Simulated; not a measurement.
# AlCo2Si2 (P-3m1): a series of runs

One crystal, AlCo2Si2, is run at these levels: LDA, r2SCAN; tasks: relaxation of cell and atoms.

Everything below comes from runs of the program. Logs are shortened: lines on timing, memory, paths and dates and some standing lists are left out, and cuts for length are marked.

## 1. Starting point

Symmetry: P-3m1, No. 164, trigonal system. The conventional cell has a = 3.889 Å, b = 3.889 Å, c = 4.588 Å, α = 90.00°, β = 90.00°, γ = 120.00°. Around Co (site symmetry 3m) lie 5 Si at 2.25 to 2.40 Å and 3 Al at 2.37 Å. Si (site symmetry 3m) is surrounded by 5 Co at 2.25 to 2.40 Å. Around Al (site symmetry -3m) lie 6 Co at 2.37 Å.

The cell comes from a database or a generator and needn't be the stable form of this composition.

## 2. Relaxation of cell and atoms, LDA, collinear spin, ferromagnetic start

Input file input.yaml:

```yaml
crystal:
  lattice:
    - [3.8893973413, 0.0, 0.0]
    - [-1.9446986706, 3.3683169029, 0.0]
    - [0.0, 0.0, 4.58775416]
  atoms:
    - { symbol: Co, position: [0.3333333333, 0.6666666667, 0.83789294], spin: 2.0 }
    - { symbol: Co, position: [0.6666666667, 0.3333333333, 0.16210706], spin: 2.0 }
    - { symbol: Si, position: [0.6666666667, 0.3333333333, 0.65192948] }
    - { symbol: Si, position: [0.3333333333, 0.6666666667, 0.34807052] }
    - { symbol: Al, position: [0.0, 0.0, 0.0] }
hamiltonian:
  xc: lda
  pseudopotentials: { kind: paw }
magnetization:
  spin_polarized: true
kpoints:
  mp_grid: { grid: [8, 8, 6] }
scf:
  occupations: { method: fermi_dirac, width: 0.05 }
output:
  forces: true
  stress: true
  eigenvalues: true
  write_density: true
  write_potential: true
  elf: true
  volumetric_format: npy
relax:
  f_tol: 0.01
  max_steps: 40
  cell: { stress_tol: 0.05 }
```

Potentials or basis: built-in PAW.

Launch:

```console
dft run input.yaml --threads 2 --pin off --max-ram 5632MiB --backend cpu --events-out ev --progress --plain --runs-dir out
```

Standard output:

```text
Warning: RAYON_NUM_THREADS=2 ignored (pool sized by the plan → 2); use --threads N
Engine: dft, x86_64-unknown-linux-gnu
Pseudopotentials: kind: paw
Pseudopotential: Co, paw, valence charge 17, recommended cutoff 420 eV (normal), Co.paw
Pseudopotential: Si, paw, valence charge 4, recommended cutoff 420 eV (normal), Si.paw
Pseudopotential: Al, paw, valence charge 3, recommended cutoff 420 eV (normal), Al.paw
Functional definition: SPW92
  exchange = slater_x
  correlation = pw_c
Crystal: 5 atoms, lattice volume = 60.103 Å³
Basis set: ecut = 420 eV, 1179 PW (Γ)
Bands: 30, of which v1, the nominal top of the filled ones, is band 23 counted from 1 (22 counted from 0)
Symmetry: 12 space group operations
Space group: P-3m1 (ITA 164), of the structure as read, at distance tolerance 3.9e-5 Å
Magnetic group: BNS 164.85 (UNI 1315), of the structure as read, at distance tolerance 3.9e-5 Å
k-points: 50 of 384
Non-local potential: Co, projectors of the file, l = 0: 3, l = 1: 2, l = 2: 3, l = 3: 1
Non-local potential: Si, projectors of the file, l = 0: 2, l = 1: 2, l = 2: 2
Non-local potential: Al, projectors of the file, l = 0: 2, l = 1: 2, l = 2: 1
PAW form: soft (Blöchl's): semilocal exchange-correlation on the pseudo side does not see the compensation charge
PAW frozen core: Co, regenerated for the run's functional, and the local potential with it (the file was generated under x = pbe(κ = 0.804, μ = 0.2195149727645171), c = pbe(β = 0.06672455060314922))
PAW frozen core: Si, regenerated for the run's functional, and the local potential with it (the file was generated under x = pbe(κ = 0.804, μ = 0.2195149727645171), c = pbe(β = 0.06672455060314922))
PAW frozen core: Al, regenerated for the run's functional, and the local potential with it (the file was generated under x = pbe(κ = 0.804, μ = 0.2195149727645171), c = pbe(β = 0.06672455060314922))
PAW one-centre angular grid: Co, 590 points (default); XC on 64 Gauss nodes
PAW one-centre angular grid: Si, 110 points (default); XC on 64 Gauss nodes
PAW one-centre angular grid: Al, 110 points (default); XC on 64 Gauss nodes
Initial density: superposition of atomic densities (chi_scale 0.1, normalization cell)
Starting moments: Σ|m| = 4 μB on 2 of 5 sites
Initial wavefunctions: pseudopotential atomic-orbital guess
Functional: x = slater, c = lda
SCF iter   1: F=—  HF=-11853.976258 eV  |F-HF|=—  |Δ(HF+E_count)|=         —  Δρ=9.49e-2 (↑9.49e-2 ↓3.75e-2)  dr2=2.80e0  dr2_m=1.85e0  M=1.760 μB ∫|m|=2.823 μB  β_m=0.30  ethr=3.10e-3  ⟨swp⟩=7.0  Hψ=13891  notcnv=0
Mixer restart at iter 1: flushing history
preconditioner: auto → Kerker (q_TF=auto, 2.600 Å⁻¹)  [metal: Δε(μ)=0.019 eV  Ē_g=7.877 eV  σ=0.050 eV  W_gap=0.10  n_scr=20 (ndim 8)  ℏωp=25.8 eV  f_vac=0.000  D(μ)=3.18/eV (n_scr^D=22)]
spin=Collinear: Kerker preconditioning applied to the charge; magnetization (m = ρ↑ − ρ↓) channel mixes plain (no charge-response kernel on spin).
SCF iter   2: F=—  HF=-11853.704242 eV  |F-HF|=—  |Δ(HF+E_count)|=   2.72e-1  Δρ=6.69e-2 (↑4.89e-2 ↓6.69e-2)  dr2=1.74e0  dr2_m=1.67e0  M=1.441 μB ∫|m|=2.463 μB  β_m=0.52  ethr=3.10e-3  ⟨swp⟩=2.1  Hψ=5309  notcnv=0  defer=164
SCF iter   3: F=—  HF=-11856.573336 eV  |F-HF|=—  |Δ(HF+E_count)|=    2.87e0  Δρ=6.75e-2 (↑3.66e-2 ↓6.75e-2)  dr2=1.95e0  dr2_m=1.38e0  M=1.068 μB ∫|m|=1.934 μB  β_m=0.20  ethr=3.10e-3  ⟨swp⟩=2.2  Hψ=4028  notcnv=0  defer=164
SCF iter   4: F=—  HF=-11858.234133 eV  |F-HF|=—  |Δ(HF+E_count)|=    1.66e0  Δρ=4.59e-2 (↑4.59e-2 ↓3.88e-2)  dr2=6.17e-1  dr2_m=9.10e-1  M=0.709 μB ∫|m|=1.416 μB  β_m=0.35  ethr=3.10e-3  ⟨swp⟩=2.2  Hψ=5021  notcnv=0  defer=179
SCF iter   5: F=—  HF=-11859.066961 eV  |F-HF|=—  |Δ(HF+E_count)|=   8.33e-1  Δρ=3.15e-2 (↑3.15e-2 ↓9.07e-3)  dr2=5.62e-1  dr2_m=8.03e-2  M=0.140 μB ∫|m|=0.369 μB  β_m=0.83  ethr=1.37e-3  ⟨swp⟩=3.0  Hψ=5734  notcnv=0  defer=184
SCF iter   6: F=—  HF=-11858.836331 eV  |F-HF|=—  |Δ(HF+E_count)|=   2.31e-1  Δρ=3.14e-2 (↑2.01e-2 ↓3.14e-2)  dr2=1.20e0  dr2_m=2.16e-2  M=-0.098 μB ∫|m|=0.206 μB  β_m=0.91  ethr=1.25e-3  ⟨swp⟩=2.1  Hψ=4701  notcnv=0  defer=200
SCF iter   7: F=—  HF=-11859.024898 eV  |F-HF|=—  |Δ(HF+E_count)|=         —  Δρ=4.19e-3 (↑2.56e-3 ↓4.19e-3)  dr2=1.69e-3  dr2_m=5.96e-3  M=0.002 μB ∫|m|=0.022 μB  β_m=0.91  ethr=1.25e-3  ⟨swp⟩=2.3  Hψ=4842  notcnv=0  defer=204
Mixer restart at iter 7: flushing history
SCF iter   8: F=—  HF=-11859.024660 eV  |F-HF|=—  |Δ(HF+E_count)|=   2.38e-4  Δρ=1.10e-3 (↑1.10e-3 ↓6.23e-4)  dr2=4.45e-4  dr2_m=3.64e-4  M=0.000 μB ∫|m|=0.007 μB  β_m=0.96  ethr=3.75e-6  ⟨swp⟩=2.0  Hψ=6151  notcnv=0  defer=201
SCF iter   9: F=—  HF=-11859.025129 eV  |F-HF|=—  |Δ(HF+E_count)|=   4.69e-4  Δρ=1.69e-3 (↑1.53e-3 ↓1.69e-3)  dr2=3.53e-3  dr2_m=3.58e-6  M=0.000 μB ∫|m|=0.001 μB  β_m=0.64  ethr=9.90e-7  ⟨swp⟩=2.2  Hψ=5816  notcnv=0  defer=201  recentre
SCF iter  10: F=—  HF=-11859.024517 eV  |F-HF|=—  |Δ(HF+E_count)|=   6.13e-4  Δρ=8.79e-5 (↑8.79e-5 ↓8.65e-5)  dr2=2.71e-5  dr2_m=3.82e-7  M=-0.000 μB ∫|m|=0.001 μB  β_m=0.82  ethr=9.90e-7  ⟨swp⟩=2.0  Hψ=5671  notcnv=0  defer=201
[... 67 lines left out ...]
SCF iter   8: F=—  HF=-11859.045859 eV  |F-HF|=—  |Δ(HF+E_count)|=   1.30e-8  Δρ=1.30e-7 (↑1.29e-7 ↓1.30e-7)  dr2=3.44e-11  dr2_m=8.31e-17  M=-0.000 μB ∫|m|=0.000 μB  β_m=0.73  ethr=9.55e-12  ⟨swp⟩=3.0  Hψ=6616  notcnv=0
SCF iter   9: F=-11859.045859 eV  HF=-11859.045859 eV  |F-HF|=2.91e-11  |Δ(HF+E_count)|=  1.22e-10  Δρ=1.29e-7 (↑1.29e-7 ↓1.29e-7)  dr2=3.21e-11  dr2_m=1.34e-17  M=-0.000 μB ∫|m|=0.000 μB  ethr=1.00e-12  ⟨swp⟩=4.9  Hψ=13560  notcnv=0
the starting moments were not kept: the SCF closed with an absolute magnetisation of 3.3e-9 μB, where they sum to 4 μB in size (2 sites). That is at most 0.1 of that sum. Measured as dr2_m measures the in/out step, that magnetisation stands 6.2e-18 eV from none, at or under the dr2_threshold of 5.0e-11 eV: it is no larger than a step whose dr2_m would equal this threshold.
SCF 5 converged in 9 iterations: F = -11859.045859 eV  dr2 = 3.21e-11
relax step   5: F+E_penalty+E_count = -11859.04585873 eV  Δ(F+E_penalty+E_count) = +9.915e-4 eV  max|allowed force component| = 2.071e-3 eV/Å  Δτ_max = 0.0000 Å  P = -0.038 GPa  Ω = 58.699 Å³  stress off target by 4.42e-2 GPa  SCF on the basis re-selected at this cell (its energy is not comparable with the rows above)  (9 SCF iters)
basis re-selected at this cell: Δ(F+E_penalty+E_count) = +9.915e-4 eV, ΔP = -0.038 GPa vs the last step (what re-selecting the basis moved, of the pressure what is left beyond the Pulay correction that the steps carried, after the strain that the cell walked since its last selection, with what the two solves' SCF thresholds leave and, on support functions, any second-order correction that the steps lacked; it is no measure of the basis error at this ecutwfc). This SCF's stress stands 4.42e-2 GPa from its target on what of the cell is left free (relax.cell.stress_tol is 5.00e-2 GPa) and its largest allowed force component is 2.07e-3 eV/Å (relax.f_tol is 1.00e-2 eV/Å): within both
SCF converged after 9 iterations
Magnetization: -0.0000 μB (22.5000 up, 22.5000 down)
Absolute magnetization: 0.0000 μB (∫|ρ↑−ρ↓|, with the PAW one-centre terms)
Spin contamination: 0.0000 ħ² per cell (⟨S²⟩ above its minimum at these occupations)
Per-site moments (μB) at R_I (Å): [(-1.0201193880838623e-9, 0.9212694149880446), (-1.0201195177973772e-9, 0.9212694149880445), (1.964637112733193e-10, 0.9212694149880445), (1.9646379593094568e-10, 0.9212694149880446), (8.922071315308303e-11, 0.9679068060487791)]
Free energy (F): -11859.045859 eV
Harris-Foulkes:  -11859.045859 eV  (|F-HF|=2.91e-11)
Internal energy: -11859.036763 eV  (E = F + TS)
E sigma→0 (E₀):  -11859.041311 eV
Entropy (-TS):   -0.009095 eV (-1.819 meV/atom)
Fermi energy:    14.083770 eV
--- Per-component energies (eV) ---
  E_band       = -545.370288
  E_kinetic    = 1038.884653
  E_local      = -8061.281237  (includes V_loc(G=0)·N_el)
  E_nonlocal   = 984.372969
  E_hartree    = 3519.245150
  E_xc         = -473.868177
  E_vxc        = -545.547308  (∫ρ·V_xc dr)
  E_paw        = -4326.816930  (= ΣΔE_a)
  E_vpaw       = -1000.289042  (= ΣTr[D̂ρ^β])
  E_aug_tail   = 0.000044  (compensation charges beyond the density's cutoff)
  E_ewald      = -4540.634113
  E_core_change = 1.060879  (= ΣΔE_core)
  E_smearing   = -0.009095  (= −TS)
  E_closure    = -0.000000  (closes the sum)
  Σ components = -11859.045859   (vs F -11859.045859, Δ=0.00e0)
--- Forces (eV/Å), atoms counted from 1 ---
  atom   1  Co    -0.00000000    -0.00000000     0.00159978
  atom   2  Co     0.00000000     0.00000000    -0.00159978
  atom   3  Si    -0.00000000    -0.00000000     0.00207145
  atom   4  Si     0.00000000     0.00000000    -0.00207145
  atom   5  Al     0.00000000    -0.00000000     0.00000000
  max |Σ_I F_I| component: 9.25e-18 eV/Å
--- Stress (GPa, compression-positive) ---
       -0.035606      -0.000000       0.000000
       -0.000000      -0.035606       0.000000
        0.000000       0.000000      -0.044248
  P = ⅓ Tr σ = -0.0385 GPa (-0.385 kbar)
--- Band table (eV; the first three rows and the last of 100) ---
  k-point 0 ↑: bands = ["-79.9047", "-79.8926", "-43.7503", "-43.7166", "-43.6128", "-43.6128", "-43.5727", "-43.5727", "1.1435", "6.6998", "7.8096", "10.0849", "10.0849", "10.7218", "10.7218", "11.4241", "11.4241", "12.4395", "12.8134", "12.8134", "12.8951", "14.7881", "14.7881", "17.1270", "17.3768", "17.3768", "17.9440", "19.7537", "19.7807", "19.7807"]
  k-point 1 ↑: bands = ["-79.9046", "-79.8926", "-43.7502", "-43.7170", "-43.6127", "-43.6127", "-43.5727", "-43.5727", "1.3431", "5.6749", "8.5089", "9.9458", "9.9458", "10.7106", "10.7106", "11.6233", "11.6233", "12.1882", "12.8711", "12.8711", "13.8746", "14.9099", "14.9099", "16.6074", "17.4079", "17.4079", "18.0493", "19.0044", "19.0044", "19.7979"]
  k-point 2 ↑: bands = ["-79.9046", "-79.8926", "-43.7500", "-43.7180", "-43.6127", "-43.6127", "-43.5728", "-43.5728", "1.9257", "4.2480", "9.1742", "9.7466", "9.7466", "10.6480", "10.6480", "12.0520", "12.0732", "12.0732", "12.8583", "12.8583", "15.3563", "15.3563", "15.7666", "15.9105", "17.4345", "17.4345", "17.8224", "17.8224", "18.0236", "19.3328"]
  k-point 49 ↓: bands = ["-79.8993", "-79.8977", "-43.7402", "-43.7363", "-43.6198", "-43.5931", "-43.5857", "-43.5674", "5.2634", "5.6919", "7.2145", "7.2546", "8.3280", "8.3420", "10.9873", "11.2574", "11.7086", "12.3263", "12.4814", "12.7245", "12.8422", "13.1090", "13.2555", "14.6574", "18.5546", "19.6636", "20.1741", "21.2477", "21.2789", "21.8410"]
--- Relaxed structure (4 steps of the walk, 4 accepted, 1 SCFs on fresh bases) ---
  F+E_penalty+E_count = -11859.04585873 eV   max|allowed force component| = 2.071e-3 eV/Å   (the final SCF, on the basis selected at the relaxed cell)
  cell:  # Å, volume = 58.6992 Å³
    - [3.8586732732967484, -2.863939525091853e-11, 5.099485944655355e-34]
    - [-1.9293366366235716, 3.341709079593358, -4.757885159443317e-34]
    - [-4.511339252011852e-34, -3.3835044390088877e-34, 4.552245205963688]
  atoms:
    - { symbol: Co, position: [0.33333333333333326, 0.6666666666666666, 0.8381770936575718] }
    - { symbol: Co, position: [0.6666666666666665, 0.33333333333333326, 0.16182290634242827] }
    - { symbol: Si, position: [0.6666666666666665, 0.33333333333333326, 0.6524336487174583] }
    - { symbol: Si, position: [0.33333333333333326, 0.6666666666666666, 0.34756635128254154] }
    - { symbol: Al, position: [-5.081383021307972e-35, -1.858278926759357e-35, -8.271383930692732e-21] }
```

It took 94 s on 2 threads of Intel Xeon at 2.50GHz (Skylake/Cascade Lake), shared host; peak memory 0.48 GiB.

What came out:

```
Free energy                            : -11859.0459 eV
Relaxed volume                         : 11.74 Å³/atom
Relaxed cell                           : a = 3.859 Å, b = 3.859 Å, c = 4.552 Å, α = 90.00°, β = 90.00°, γ = 120.00°
Space group after relaxing (to 0.05 Å) : P-3m1 (No. 164)
Energy gained by relaxing              : 4.3 meV/atom
Ionic steps                            : 5
Pressure after relaxing                : 0.0 GPa
Band gap on the k mesh                 : none (metal or under the smearing width)
Net moment                             : 0.00 μB per cell
Absolute moment                        : 0.00 μB per cell
```

Forces in eV/Å, atoms in the order of the input:
```
Co   0.000  0.000  0.002
Co   0.000  0.000 -0.002
Si   0.000  0.000  0.002
Si   0.000  0.000 -0.002
Al   0.000  0.000  0.000
```

The path:
| step | energy change (eV) | largest force (eV/Å) | volume (Å³) |
| --- | --- | --- | --- |
| 1 | 0.0000 | 0.0878 | 60.10 |
| 2 | -0.0177 | 0.0501 | 59.31 |
| 3 | -0.0224 | 0.0048 | 58.67 |
| 4 | -0.0223 | 0.0020 | 58.70 |
| 5 | -0.0213 | 0.0021 | 58.70 |

Final structure:
```yaml
crystal:
  lattice:
    - [3.85867, 0.00000, 0.00000]
    - [-1.92934, 3.34171, 0.00000]
    - [0.00000, 0.00000, 4.55225]
  atoms:
    - { symbol: Co, position: [0.33333, 0.66667, 0.83818] }
    - { symbol: Co, position: [0.66667, 0.33333, 0.16182] }
    - { symbol: Si, position: [0.66667, 0.33333, 0.65243] }
    - { symbol: Si, position: [0.33333, 0.66667, 0.34757] }
    - { symbol: Al, position: [0.00000, 0.00000, 0.00000] }
```

Levels at points of the mesh, in eV from the Fermi level:
Spin up:
| k point | band 19 | band 20 | band 21 | band 22 | band 23 | band 24 | band 25 | band 26 | band 27 | band 28 |
| --- | --- | --- | --- | --- | --- | --- | --- | --- | --- | --- |
| (0.00, 0.00, 0.00) | -1.27 | -1.27 | -1.19 | 0.70 | 0.70 | 3.04 | 3.29 | 3.29 | 3.86 | 5.67 |
| (0.00, 0.00, -0.50) | -1.41 | -1.41 | 1.45 | 1.81 | 1.81 | 2.77 | 2.77 | 3.58 | 3.58 | 3.62 |
| (0.00, -0.50, 0.00) | -2.06 | -1.52 | -1.51 | -1.30 | -0.97 | 1.65 | 1.87 | 2.85 | 3.55 | 5.69 |
| (0.00, -0.50, -0.50) | -1.77 | -1.46 | -1.30 | -0.57 | -0.54 | 1.29 | 1.61 | 3.68 | 6.51 | 6.89 |
Spin down:
| k point | band 21 | band 22 | band 23 | band 24 | band 25 | band 26 |
| --- | --- | --- | --- | --- | --- | --- |
| (0.00, 0.00, 0.00) | -1.19 | 0.70 | 0.70 | 3.04 | 3.29 | 3.29 |
| (0.00, 0.00, -0.50) | 1.45 | 1.81 | 1.81 | 2.77 | 2.77 | 3.58 |
| (0.00, -0.50, 0.00) | -1.51 | -1.30 | -0.97 | 1.65 | 1.87 | 2.85 |
| (0.00, -0.50, -0.50) | -1.30 | -0.57 | -0.54 | 1.29 | 1.61 | 3.68 |

Caveat: the starting moments collapsed, and a magnetic state may lie lower; the plane-wave basis is chosen anew once the cell has moved, so the energies of steps on either side of that aren't comparable; the PAW data sets come from PBE, with cores solved anew for the run's functional, which leaves a small shift of forces and pressure; the starting moments weren't kept.

## 3. Relaxation of cell and atoms, r2SCAN, collinear spin, ferromagnetic start

input.yaml: that of step 2 with these lines changed.

```diff
@@ -12,3 +12,3 @@
 hamiltonian:
-  xc: lda
+  xc: r2scan
   pseudopotentials: { kind: paw }
```

Potentials or basis: built-in PAW.

Launch:

```console
dft run input.yaml --threads 2 --pin off --max-ram 5632MiB --backend cpu --events-out ev --progress --plain --runs-dir out
```

Wall time 2.9 min (2 threads of Intel Xeon at 2.50GHz (Skylake/Cascade Lake), shared host); peak memory 0.68 GiB.

Results (log left out):

```yaml
Free_energy: -12083.9211 eV
Relaxed_volume: 12.03 Å³/atom
Relaxed_cell: a = 3.891 Å, b = 3.891 Å, c = 4.587 Å, α = 90.00°, β = 90.00°, γ = 120.00°
Space_group_after_relaxing_to_0.05_Å: P-3m1 (No. 164)
Energy_gained_by_relaxing: 0.0 meV/atom
Ionic_steps: 4
Pressure_after_relaxing: 0.0 GPa
Band_gap_on_the_k_mesh: none (metal or under the smearing width)
Net_moment: 0.00 μB per cell
Absolute_moment: 0.00 μB per cell
```

Final structure:
```yaml
crystal:
  lattice:
    - [3.89122, 0.00000, 0.00000]
    - [-1.94561, 3.36990, 0.00000]
    - [0.00000, 0.00000, 4.58718]
  atoms:
    - { symbol: Co, position: [0.33333, 0.66667, 0.83810] }
    - { symbol: Co, position: [0.66667, 0.33333, 0.16190] }
    - { symbol: Si, position: [0.66667, 0.33333, 0.65188] }
    - { symbol: Si, position: [0.33333, 0.66667, 0.34812] }
    - { symbol: Al, position: [0.00000, 0.00000, 0.00000] }
```

Levels at points of the mesh, in eV from the Fermi level:
Spin up:
| k point | band 21 | band 22 | band 23 | band 24 | band 25 | band 26 |
| --- | --- | --- | --- | --- | --- | --- |
| (0.00, 0.00, 0.00) | -1.13 | 0.68 | 0.68 | 3.28 | 3.39 | 3.39 |
| (0.00, 0.00, -0.50) | 1.76 | 1.84 | 1.84 | 2.78 | 2.78 | 3.75 |
| (0.00, -0.50, 0.00) | -1.48 | -1.28 | -0.93 | 1.74 | 2.01 | 3.04 |
| (0.00, -0.50, -0.50) | -1.26 | -0.60 | -0.53 | 1.34 | 1.79 | 3.82 |
Spin down:
| k point | band 19 | band 20 | band 21 | band 22 | band 23 | band 24 | band 25 | band 26 | band 27 | band 28 |
| --- | --- | --- | --- | --- | --- | --- | --- | --- | --- | --- |
| (0.00, 0.00, 0.00) | -1.23 | -1.23 | -1.13 | 0.68 | 0.68 | 3.28 | 3.39 | 3.39 | 4.35 | 5.97 |
| (0.00, 0.00, -0.50) | -1.38 | -1.38 | 1.76 | 1.84 | 1.84 | 2.78 | 2.78 | 3.75 | 3.75 | 3.78 |
| (0.00, -0.50, 0.00) | -2.02 | -1.56 | -1.48 | -1.28 | -0.93 | 1.74 | 2.01 | 3.04 | 3.66 | 5.83 |
| (0.00, -0.50, -0.50) | -1.74 | -1.43 | -1.26 | -0.60 | -0.53 | 1.34 | 1.79 | 3.82 | 6.87 | 7.18 |

Caveat: the magnetic or orbital state may not be the lowest; the starting moments collapsed, and a magnetic state may lie lower; the plane-wave basis is chosen anew once the cell has moved, so the energies of steps on either side of that aren't comparable; the PAW data sets come from PBE, with cores solved anew for the run's functional, which leaves a small shift of forces and pressure; the starting moments weren't kept.
